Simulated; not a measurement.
# GeB4P: from a guess to a relaxed structure, part 2 of 2

The task: take a trial cell of GeB4P to zero force and stress.

DFT PBE, scalar-relativistic, plane waves, PAW. The steps go on from the part before.

## 4. Full relaxation

The end of the coarse run is made exact in the group found at a tolerance of 0.06 Å and reduced to its primitive cell.

Contents of input.yaml:

```yaml
crystal:
  lattice:
    - [0.0, 3.1177051915, 3.1177051915]
    - [3.1177051915, 0.0, 3.1177051915]
    - [3.1177051915, 3.1177051915, 0.0]
  atoms:
    - { symbol: Ge, position: [0.75, 0.75, 0.75] }
    - { symbol: B, position: [0.3527634512, 0.3527634512, 0.9417096464] }
    - { symbol: B, position: [0.9417096464, 0.3527634512, 0.3527634512] }
    - { symbol: B, position: [0.3527634512, 0.3527634512, 0.3527634512] }
    - { symbol: B, position: [0.3527634512, 0.9417096464, 0.3527634512] }
    - { symbol: P, position: [0.0, 0.0, 0.0] }
basis:
  ecutwfc: 420
kpoints:
  mp_grid: { grid: [10, 10, 10] }
hamiltonian:
  xc: pbe
scf:
  occupations: { method: gaussian, width: 0.1 }
output:
  forces: true
  stress: true
  eigenvalues: true
  write_density: true
  write_potential: true
  elf: true
  volumetric_format: npy
relax:
  adjacent_minimum: "off"
  f_tol: 0.01
  max_steps: 80
  cell: { stress_tol: 0.05 }
```

Run with:

```sh
> dft run input.yaml --threads 1 --pin off --max-ram 2560MiB --backend cpu --events-out ev --progress --plain --runs-dir out
```

Log:

```text
Warning: RAYON_NUM_THREADS=1 ignored (pool sized by the plan → 1); use --threads N
[... 10 set-up lines as earlier in the session ...]
Crystal: 6 atoms, lattice volume = 60.609 Å³
Basis set: ecut = 420 eV, 1243 PW (Γ), exchange–correlation on 60×60×60 points (8 copies of the dense FFT grid, shifted against one another)
Bands: 22, of which v1, the nominal top of the filled ones, is band 16 counted from 1 (15 counted from 0)
[... 1 set-up line as earlier in the session ...]
Space group: F-43m (ITA 216), of the structure as read, at distance tolerance 3.9e-5 Å
k-points: 47 of 1000 (time reversal used)
[... 10 set-up lines as earlier in the session ...]
SCF iter   1: F=—  HF=-5665.149351 eV  |F-HF|=—  |Δ(HF+E_count)|=         —  Δρ=5.92e-3  dr2=3.27e-2  ethr=1.77e-3  ⟨swp⟩=5.2  Hψ=5065  notcnv=0
preconditioner: auto → Kerker (q_TF=auto, 2.440 Å⁻¹)  [metal: Δε(μ)=0.012 eV  Ē_g=15.095 eV  σ=0.100 eV  W_gap=0.07  n_scr=14 (ndim 8)  ℏωp=26.6 eV  f_vac=0.000  D(μ)=2.12/eV (n_scr^D=14)]
SCF iter   2: F=—  HF=-5665.144040 eV  |F-HF|=—  |Δ(HF+E_count)|=   5.31e-3  Δρ=3.05e-3  dr2=7.18e-3  ethr=1.05e-4  ⟨swp⟩=1.0  Hψ=1410  notcnv=0
SCF iter   3: F=—  HF=-5665.143087 eV  |F-HF|=—  |Δ(HF+E_count)|=   9.53e-4  Δρ=6.27e-4  dr2=2.22e-4  ethr=2.32e-5  ⟨swp⟩=2.7  Hψ=1679  notcnv=0
SCF iter   4: F=—  HF=-5665.142995 eV  |F-HF|=—  |Δ(HF+E_count)|=   9.20e-5  Δρ=2.45e-4  dr2=2.90e-5  ethr=7.16e-7  ⟨swp⟩=2.0  Hψ=1675  notcnv=0
SCF iter   5: F=—  HF=-5665.142976 eV  |F-HF|=—  |Δ(HF+E_count)|=   1.90e-5  Δρ=7.31e-5  dr2=2.59e-6  ethr=9.34e-8  ⟨swp⟩=2.0  Hψ=1207  notcnv=0
SCF iter   6: F=-5665.142976 eV  HF=-5665.142976 eV  |F-HF|=3.87e-8  |Δ(HF+E_count)|=   2.60e-7  Δρ=9.94e-6  dr2=4.94e-8  ethr=3.23e-10  ⟨swp⟩=10.0  Hψ=7118  notcnv=0
SCF 1 converged in 6 iterations: F = -5665.142976 eV  dr2 = 4.94e-8
relax step   1: F+E_penalty+E_count = -5665.14297591 eV  Δ(F+E_penalty+E_count) = +0.000e0 eV  max|allowed force component| = 5.729e-2 eV/Å  Δτ_max = 0.0000 Å  P = -0.243 GPa  Ω = 60.609 Å³  (6 SCF iters, dr2 threshold 1.00e-7 eV, accepted)
Crystal: 6 atoms, lattice volume = 60.302 Å³
[... 2 set-up lines as earlier in the session ...]
iter 1 solved again at ethr=2.15e-7 eV; its pass at ethr=3.10e-3 eV (dr2=6.65e-5 eV) is discarded
SCF iter   1: F=—  HF=-5665.144585 eV  |F-HF|=—  |Δ(HF+E_count)|=         —  Δρ=3.10e-4  dr2=7.09e-5  ethr=2.15e-7  ⟨swp⟩=2.3  Hψ=5583  notcnv=0
preconditioner: auto → Kerker (q_TF=auto, 2.442 Å⁻¹)  [metal: Δε(μ)=0.023 eV  Ē_g=15.096 eV  σ=0.100 eV  W_gap=0.13  n_scr=14 (ndim 8)  ℏωp=26.6 eV  f_vac=0.000  D(μ)=2.11/eV (n_scr^D=14)]
SCF iter   2: F=—  HF=-5665.144562 eV  |F-HF|=—  |Δ(HF+E_count)|=   2.25e-5  Δρ=1.73e-4  dr2=2.21e-5  ethr=2.15e-7  ⟨swp⟩=1.0  Hψ=1034  notcnv=0
SCF iter   3: F=-5665.144555 eV  HF=-5665.144555 eV  |F-HF|=1.17e-8  |Δ(HF+E_count)|=   7.20e-6  Δρ=1.40e-5  dr2=7.76e-8  ethr=6.62e-10  ⟨swp⟩=7.6  Hψ=7072  notcnv=0
SCF 2 converged in 3 iterations: F = -5665.144555 eV  dr2 = 7.76e-8
relax step   2: F+E_penalty+E_count = -5665.14455496 eV  Δ(F+E_penalty+E_count) = -1.579e-3 eV  max|allowed force component| = 5.198e-2 eV/Å  Δτ_max = 0.0031 Å  P = +0.162 GPa  Ω = 60.302 Å³  energy of the carried Pulay correction = +3.234e-4 eV  (3 SCF iters, dr2 threshold 2.05e-7 eV, accepted)
Crystal: 6 atoms, lattice volume = 60.128 Å³
Basis set: ecut = 420 eV, 1211 PW (Γ), exchange–correlation on 60×60×60 points (8 copies of the dense FFT grid, shifted against one another)
iter 1 solved again at ethr=1.88e-5 eV; its pass at ethr=3.10e-3 eV (dr2=5.82e-3 eV) is discarded
SCF iter   1: F=—  HF=-5665.147876 eV  |F-HF|=—  |Δ(HF+E_count)|=         —  Δρ=2.10e-3  dr2=5.97e-3  ethr=1.88e-5  ⟨swp⟩=1.0  Hψ=4844  notcnv=0
preconditioner: auto → Kerker (q_TF=auto, 2.443 Å⁻¹)  [metal: Δε(μ)=0.021 eV  Ē_g=15.108 eV  σ=0.100 eV  W_gap=0.12  n_scr=14 (ndim 8)  ℏωp=26.7 eV  f_vac=0.000  D(μ)=2.06/eV (n_scr^D=14)]
SCF iter   2: F=—  HF=-5665.146468 eV  |F-HF|=—  |Δ(HF+E_count)|=   1.41e-3  Δρ=1.09e-3  dr2=1.55e-3  ethr=1.88e-5  ⟨swp⟩=1.0  Hψ=1036  notcnv=0
SCF iter   3: F=—  HF=-5665.145957 eV  |F-HF|=—  |Δ(HF+E_count)|=   5.11e-4  Δρ=1.35e-4  dr2=1.00e-5  ethr=5.00e-6  ⟨swp⟩=2.1  Hψ=1435  notcnv=0
SCF iter   4: F=—  HF=-5665.145949 eV  |F-HF|=—  |Δ(HF+E_count)|=   7.81e-6  Δρ=5.56e-5  dr2=1.32e-6  ethr=3.24e-8  ⟨swp⟩=2.0  Hψ=1771  notcnv=0
SCF iter   5: F=—  HF=-5665.145948 eV  |F-HF|=—  |Δ(HF+E_count)|=   8.26e-7  Δρ=2.69e-5  dr2=2.44e-7  ethr=4.27e-9  ⟨swp⟩=2.0  Hψ=1699  notcnv=0
SCF iter   6: F=-5665.145948 eV  HF=-5665.145948 eV  |F-HF|=9.32e-10  |Δ(HF+E_count)|=   5.20e-9  Δρ=4.13e-6  dr2=7.86e-9  ethr=5.45e-10  ⟨swp⟩=7.1  Hψ=5214  notcnv=0
SCF 3 converged in 6 iterations: F = -5665.145948 eV  dr2 = 7.86e-9
relax step   3: F+E_penalty+E_count = -5665.14594818 eV  Δ(F+E_penalty+E_count) = -1.393e-3 eV  max|allowed force component| = 1.563e-2 eV/Å  Δτ_max = 0.0098 Å  P = -0.230 GPa  Ω = 60.128 Å³  energy of the carried Pulay correction = +5.086e-4 eV  (6 SCF iters, dr2 threshold 1.69e-7 eV, accepted)
Crystal: 6 atoms, lattice volume = 60.068 Å³
iter 1 solved again at ethr=9.56e-7 eV; its pass at ethr=3.10e-3 eV (dr2=2.96e-4 eV) is discarded
SCF iter   1: F=—  HF=-5665.146233 eV  |F-HF|=—  |Δ(HF+E_count)|=         —  Δρ=4.62e-4  dr2=3.04e-4  ethr=9.56e-7  ⟨swp⟩=1.0  Hψ=4828  notcnv=0
preconditioner: auto → Kerker (q_TF=auto, 2.443 Å⁻¹)  [metal: Δε(μ)=0.009 eV  Ē_g=15.109 eV  σ=0.100 eV  W_gap=0.05  n_scr=14 (ndim 8)  ℏωp=26.7 eV  f_vac=0.000  D(μ)=2.11/eV (n_scr^D=14)]
SCF iter   2: F=—  HF=-5665.146165 eV  |F-HF|=—  |Δ(HF+E_count)|=   6.82e-5  Δρ=2.31e-4  dr2=7.43e-5  ethr=9.56e-7  ⟨swp⟩=1.0  Hψ=1036  notcnv=0
SCF iter   3: F=—  HF=-5665.146132 eV  |F-HF|=—  |Δ(HF+E_count)|=   3.28e-5  Δρ=2.94e-5  dr2=6.09e-7  ethr=2.40e-7  ⟨swp⟩=2.1  Hψ=1420  notcnv=0
SCF iter   4: F=-5665.146132 eV  HF=-5665.146132 eV  |F-HF|=1.00e-7  |Δ(HF+E_count)|=   1.13e-7  Δρ=1.14e-5  dr2=5.39e-8  ethr=4.27e-10  ⟨swp⟩=9.0  Hψ=7822  notcnv=0
SCF 4 converged in 4 iterations: F = -5665.146132 eV  dr2 = 5.39e-8
  Residual-converged pass: ⟨swp⟩=1.0  Hψ=1222  notcnv=0  max |occ|·‖R‖ = 6.9e-9 eV (tolerance 1.0e-8 eV)  dr2=5.39e-8  dr2_onsite=8.98e-8  max |Δocc| = 1.2e-10
relax step   4: F+E_penalty+E_count = -5665.14613219 eV  Δ(F+E_penalty+E_count) = -1.840e-4 eV  max|allowed force component| = 6.454e-4 eV/Å  Δτ_max = 0.0014 Å  P = +0.008 GPa  Ω = 60.068 Å³  energy of the carried Pulay correction = +5.717e-4 eV  (4 SCF iters, dr2 threshold 1.32e-7 eV, accepted)
[... 1 set-up line as earlier in the session ...]
iter 1 solved again at ethr=5.80e-8 eV; its pass at ethr=3.10e-3 eV (dr2=1.80e-5 eV) is discarded
SCF iter   1: F=—  HF=-5665.145612 eV  |F-HF|=—  |Δ(HF+E_count)|=         —  Δρ=1.95e-5  dr2=6.72e-8  ethr=5.80e-8  ⟨swp⟩=3.0  Hψ=7397  notcnv=0
preconditioner: auto → Kerker (q_TF=auto, 2.443 Å⁻¹)  [metal: Δε(μ)=0.004 eV  Ē_g=15.111 eV  σ=0.100 eV  W_gap=0.02  n_scr=14 (ndim 8)  ℏωp=26.7 eV  f_vac=0.000  D(μ)=2.11/eV (n_scr^D=14)]
SCF iter   2: F=—  HF=-5665.145606 eV  |F-HF|=—  |Δ(HF+E_count)|=   6.36e-6  Δρ=1.15e-5  dr2=2.29e-8  ethr=2.17e-10  ⟨swp⟩=2.0  Hψ=1773  notcnv=0
SCF iter   3: F=—  HF=-5665.145606 eV  |F-HF|=—  |Δ(HF+E_count)|=   2.55e-8  Δρ=6.06e-6  dr2=7.52e-9  ethr=7.40e-11  ⟨swp⟩=1.0  Hψ=1034  notcnv=0
SCF iter   4: F=—  HF=-5665.145606 eV  |F-HF|=—  |Δ(HF+E_count)|=   7.78e-9  Δρ=5.88e-7  dr2=1.12e-10  ethr=2.43e-11  ⟨swp⟩=2.0  Hψ=1539  notcnv=0
SCF iter   5: F=-5665.145606 eV  HF=-5665.145606 eV  |F-HF|=0.00e0  |Δ(HF+E_count)|=  7.28e-11  Δρ=1.15e-7  dr2=5.57e-12  ethr=1.00e-12  ⟨swp⟩=5.5  Hψ=4349  notcnv=0
SCF 5 converged in 5 iterations: F = -5665.145606 eV  dr2 = 5.57e-12
relax step   5: F+E_penalty+E_count = -5665.14560604 eV  Δ(F+E_penalty+E_count) = +5.262e-4 eV  max|allowed force component| = 4.412e-4 eV/Å  Δτ_max = 0.0000 Å  P = -0.004 GPa  Ω = 60.068 Å³  stress off target by 4.12e-3 GPa  SCF on the basis re-selected at this cell (its energy is not comparable with the rows above)  (5 SCF iters)
basis re-selected at this cell: Δ(F+E_penalty+E_count) = +5.262e-4 eV, ΔP = -0.013 GPa vs the last step (what re-selecting the basis moved, of the pressure what is left beyond the Pulay correction that the steps carried, after the strain that the cell walked since its last selection, with what the two solves' SCF thresholds leave and, on support functions, any second-order correction that the steps lacked; it is no measure of the basis error at this ecutwfc). This SCF's stress stands 4.12e-3 GPa from its target on what of the cell is left free (relax.cell.stress_tol is 5.00e-2 GPa) and its largest allowed force component is 4.41e-4 eV/Å (relax.f_tol is 1.00e-2 eV/Å): within both
SCF converged after 5 iterations
Free energy (F): -5665.145606 eV
Harris-Foulkes:  -5665.145606 eV  (|F-HF|=0.00e0)
Internal energy: -5665.135076 eV  (E = F + TS)
E sigma→0 (E₀):  -5665.140341 eV
Entropy (-TS):   -0.010530 eV (-1.755 meV/atom)
Fermi energy:    11.475305 eV
--- Per-component energies (eV) ---
  E_band       = -26.343976
  E_kinetic    = 360.191287
  E_local      = -2434.085973  (includes V_loc(G=0)·N_el)
  E_nonlocal   = 498.820973
  E_hartree    = 1073.029488
  E_xc         = -262.165955
  E_vxc        = -273.734754  (∫ρ·V_xc dr)
  E_paw        = -2899.120483  (= ΣΔE_a)
  E_vpaw       = -323.594747  (= ΣTr[D̂ρ^β])
  E_aug_tail   = 0.000337  (compensation charges beyond the density's cutoff)
  E_ewald      = -2001.804750
  E_smearing   = -0.010530  (= −TS)
  E_closure    = -0.000000  (closes the sum)
  Σ components = -5665.145606   (vs F -5665.145606, Δ=0.00e0)
--- Forces (eV/Å), atoms counted from 1 ---
  atom   1  Ge     0.00000000     0.00000000    -0.00000000
  atom   2  B      0.00044120     0.00044120    -0.00044120
  atom   3  B     -0.00044120     0.00044120     0.00044120
  atom   4  B     -0.00044120    -0.00044120    -0.00044120
  atom   5  B      0.00044120    -0.00044120     0.00044120
  atom   6  P      0.00000000    -0.00000000     0.00000000
  max |Σ_I F_I| component: 2.14e-16 eV/Å
--- Stress (GPa, compression-positive) ---
       -0.004116      -0.000000      -0.000000
       -0.000000      -0.004116       0.000000
       -0.000000       0.000000      -0.004116
  P = ⅓ Tr σ = -0.0041 GPa (-0.041 kbar)
--- Band table (eV; the first three rows and the last of 47) ---
  k-point 0: bands = ["-13.3789", "-13.3789", "-13.3789", "-13.3739", "-13.3739", "-4.7452", "2.1821", "5.2008", "5.2008", "5.2008", "5.3786", "7.3118", "7.3118", "7.3118", "9.3731", "9.5081", "9.5081", "11.0827", "11.0827", "11.0827", "18.1453", "18.1453"]
  k-point 1: bands = ["-13.3789", "-13.3787", "-13.3787", "-13.3739", "-13.3739", "-4.6492", "1.9052", "4.4576", "5.0971", "5.0971", "5.5951", "7.4748", "7.4748", "8.3001", "8.9372", "9.0778", "9.0778", "11.7850", "11.7850", "11.8215", "17.5893", "17.9570"]
  k-point 2: bands = ["-13.3790", "-13.3782", "-13.3782", "-13.3738", "-13.3738", "-4.3645", "1.1376", "3.5613", "4.8988", "4.8988", "6.0515", "7.4809", "7.4809", "8.3464", "8.9748", "8.9748", "10.1461", "13.0313", "13.0313", "13.0842", "16.4563", "17.1824"]
  k-point 46: bands = ["-13.3796", "-13.3764", "-13.3760", "-13.3738", "-13.3728", "-1.8805", "-1.2218", "0.4757", "1.7367", "5.3688", "6.4062", "7.3258", "8.1893", "11.5384", "12.1730", "12.4122", "12.8561", "13.4148", "14.0946", "15.5455", "15.5811", "15.7216"]
--- Relaxed structure (4 steps of the walk, 4 accepted, 1 SCFs on fresh bases) ---
  F+E_penalty+E_count = -5665.14560604 eV   max|allowed force component| = 4.412e-4 eV/Å   (the final SCF, on the basis selected at the relaxed cell)
  cell:  # Å, volume = 60.0683 Å³
    - [-3.8215290246716924e-33, 3.108410490315764, 3.108410490315764]
    - [3.108410490315764, -2.3566095652142106e-33, 3.108410490315764]
    - [3.108410490315764, 3.108410490315764, 8.496532864853396e-33]
  atoms:
    - { symbol: Ge, position: [0.7500000000000001, 0.7500000000000001, 0.7500000000000001] }
    - { symbol: B, position: [0.3538284835292413, 0.3538284835292413, 0.9385145494122764] }
    - { symbol: B, position: [0.9385145494122764, 0.3538284835292413, 0.35382848352924134] }
    - { symbol: B, position: [0.3538284835292413, 0.3538284835292413, 0.3538284835292413] }
    - { symbol: B, position: [0.3538284835292413, 0.9385145494122764, 0.35382848352924134] }
    - { symbol: P, position: [-7.24492659591303e-20, -8.693911915096512e-21, -2.0285794468556662e-20] }
```

Wall time 43 s (1 thread of Arm Neoverse V1, shared host); peak memory 0.38 GiB.

Step by step:

| step | E - E(step 1) (eV/cell) | largest force component (eV/Å) | pressure (GPa) | volume (Å³) |
| --- | --- | --- | --- | --- |
| 1 | 0.0000 | 0.0573 | -0.24 | 60.61 |
| 2 | -0.0016 | 0.0520 | 0.16 | 60.30 |
| 3 | -0.0030 | 0.0156 | -0.23 | 60.13 |
| 4 | -0.0032 | 0.0006 | 0.01 | 60.07 |
| 5 | -0.0026 | 0.0004 | 0.00 | 60.07 |

Step 1 is the start. Step 5 repeats the geometry before it on a plane-wave basis chosen anew for that cell, so its energy need not be comparable with the rows above.

Lengths and angles in the start's conventional setting:

|  | before | after | change |
| --- | --- | --- | --- |
| a (Å) | 6.235 | 6.217 | -0.3 % |
| b (Å) | 6.235 | 6.217 | -0.3 % |
| c (Å) | 6.235 | 6.217 | -0.3 % |
| volume (Å³/atom) | 10.10 | 10.01 | -0.9 % |
| shortest distance (Å) | 1.812 | 1.826 | +0.7 % |
| space group (0.01 Å) | F-43m | F-43m | same |

Forces and stress were held to the start's 24 operations: a distortion of lower symmetry was not tested.

Axes a, b and c in the maps are those of this run's conventional cell (a, b, c = 6.217, 6.217, 6.217 Å).

Density in a lattice plane of the grid's cell (edges 6.22 and 6.22 Å, at 0.146 of the third edge), which holds B.

Ten even steps from ' ' (0.18 e/Å³) to '@' (1.91 e/Å³):
```
......      ..........                      ....
..        ..::::::..::..                        
        ....::::....::..          ..::....      
    ......::::--::::::..        ::==++==::      
  ....::::::::::::::....      ..--**@@**--..    
  ..::::::--::::......          ::==++==::      
  ..::....::::....              ....::..        
  ..::..::::::..        ..                      
    ..........      ..........                  
                    ..........                  
                    ..........      ..........  
                        ..        ..::::::..::..
          ..::....              ....::::....::..
        ::==++==::          ......::::--::::::..
      ..--**@@**--..      ....::::::::::::::....
        ::==++==::        ..::::::--::::......  
        ....::..          ..::....::::....      
..                        ..::..::::::..        
......                      ..........      ....
......                                      ....
```
Columns run along the first of these edges and rows up along the second, over one cell in 24 and 20 even steps from the bottom left corner. Atoms in the plane (fractional): B at (0.15, 0.65), B at (0.65, 0.15), B at (0.35, 0.85), B at (0.85, 0.35).

ELF in the same plane.

Ten even steps from ' ' (0.00) to '@' (0.73):
```
@@%%**====++##%%####%%%%**============--==++##%%
##**++==++##%%++::..++%%##==------========++****
========**##%%--    --%%%%++----======++========
==++**####%%@@**--::**%%##==============++====--
++##%%%%%%@@@@@@%%%%%%##++==========--==========
##%%**::--**@@%%####**++==--====++==========--==
%%%%--    --%%##**================++======----++
##%%++..::++%%##++==++**##****++========------==
**%%%%####%%##++====**%%@@%%##++==--============
++**##%%%%##++====++##@@@@@@##++====++##%%%%##**
**============--==++##%%@@%%**====++##%%####%%%%
##==------========++****##**++==++##%%++::..++%%
%%++----======++================**##%%--    --%%
##==============++====--==++**####%%@@**--::**%%
++==========--==========++##%%%%%%@@@@@@%%%%%%##
==--====++==========--==##%%**::--**@@%%####**++
==========++======----++%%%%--    --%%##**======
##****++========------==##%%++..::++%%##++==++**
@@%%##++==--============**%%%%####%%##++====**%%
@@@@##++====++##%%%%##**++**##%%%%##++====++##@@
```
Columns run along the first of these edges and rows up along the second, over one cell in 24 and 20 even steps from the bottom left corner. Atoms in the plane (fractional): B at (0.15, 0.65), B at (0.65, 0.15), B at (0.35, 0.85), B at (0.85, 0.35).

Both are smooth fields of the valence electrons: close to the nuclei they are not physical.

Maxima of ELF outside the ion cores: 0.80 in the shell around P, 0.8 Å from P; 0.80 beside P, off the lines to its neighbours, 0.7 Å from P; 0.76 between the atoms, 1.0 Å from B.

## 5. Changing settings: mixing.algorithm broyden, mixing.beta 0.05, mixing.ndim 4, accuracy high

Contents of input.yaml:

```yaml
crystal:
  lattice:
    - [0.0, 3.1084104903, 3.1084104903]
    - [3.1084104903, 0.0, 3.1084104903]
    - [3.1084104903, 3.1084104903, 0.0]
  atoms:
    - { symbol: Ge, position: [0.75, 0.75, 0.75] }
    - { symbol: B, position: [0.3538284835, 0.3538284835, 0.9385145494] }
    - { symbol: B, position: [0.9385145494, 0.3538284835, 0.3538284835] }
    - { symbol: B, position: [0.3538284835, 0.3538284835, 0.3538284835] }
    - { symbol: B, position: [0.3538284835, 0.9385145494, 0.3538284835] }
    - { symbol: P, position: [0.0, 0.0, 0.0] }
basis:
  ecutwfc: 420
kpoints:
  mp_grid: { grid: [10, 10, 10] }
hamiltonian:
  xc: pbe
scf:
  occupations: { method: gaussian, width: 0.1 }
  mixing: { algorithm: broyden, beta: 0.05, ndim: 4 }
output:
  forces: true
  eigenvalues: true
  stress: true
accuracy: high
```

Run with:

```sh
> dft run input.yaml --threads 1 --pin off --max-ram 2560MiB --backend cpu --events-out ev --progress --plain --runs-dir out
```

Log, cut to the lines that bear on the results:

```text
Warning: RAYON_NUM_THREADS=1 ignored (pool sized by the plan → 1); use --threads N
[...]
[... 5 set-up lines as earlier in the session ...]
[...]
Crystal: 6 atoms, lattice volume = 60.068 Å³
Basis set: ecut = 420 eV, 1211 PW (Γ), exchange–correlation on 72×72×72 points (8 copies of the dense FFT grid, shifted against one another)
Bands: 22, of which v1, the nominal top of the filled ones, is band 16 counted from 1 (15 counted from 0)
[... 2 set-up lines as earlier in the session ...]
k-points: 47 of 1000 (time reversal used)
[...]
Stability not checked: this state was not tested for a lower state beside it, because the mixer in use, unlike msr1, does not test its closes by its own steps (another_mixer; see scf.mixing.algorithm and scf.lower_state_search)
Free energy (F): -5665.145606 eV
[...]
E sigma→0 (E₀):  -5665.140341 eV
Entropy (-TS):   -0.010530 eV (-1.755 meV/atom)
Fermi energy:    11.475305 eV
[...]
--- Forces (eV/Å), atoms counted from 1 ---
  atom   1  Ge     0.00000000     0.00000000    -0.00000000
  atom   2  B      0.00044118     0.00044118    -0.00044118
  atom   3  B     -0.00044118     0.00044118     0.00044118
  atom   4  B     -0.00044118    -0.00044118    -0.00044118
  atom   5  B      0.00044118    -0.00044118     0.00044118
  atom   6  P     -0.00000000    -0.00000000    -0.00000000
[...]
--- Stress (GPa, compression-positive) ---
       -0.004114       0.000000      -0.000000
        0.000000      -0.004114       0.000000
       -0.000000       0.000000      -0.004114
  P = ⅓ Tr σ = -0.0041 GPa (-0.041 kbar)
--- Band table (eV; the first three rows and the last of 47) ---
[... band rows left out ...]
[...]
```

It took 17 s on 1 thread of Arm Neoverse V1, shared host; peak memory 0.36 GiB.

```
    run     ending  energy change  pressure (GPa)  gap (eV)  force (eV/Å)  cycles  time
 step 4  converged              0             0.0      0.00          0.00       -  43 s
variant  converged   0.0 meV/atom             0.0      0.00          0.00      24  17 s
```

The changed input (mixing and accuracy level) leaves the energy the same to the digits printed.

## 6. Outcome

This closing draws on all 2 parts. Changes of volume or cell count from the first structure of part 1.

| quantity | value |
| --- | --- |
| symmetry at the end (tolerance 0.05 Å) | space group F-43m (No. 216) |
| conventional cell | a = 6.217 Å, b = 6.217 Å, c = 6.217 Å, α = 90.00°, β = 90.00°, γ = 90.00° |
| volume | 10.01 Å³/atom |
| energy over the elements, black P | +1.53 eV/atom |
| gap on the mesh | none (metal) |

What this shows: The space group F-43m (No. 216) is kept, and the volume per atom shrinks by 9.3 % from the first guess. With a positive formation energy it can't be a ground state. No finished test with a distortion of lower symmetry is shown, so the end may be a saddle point.
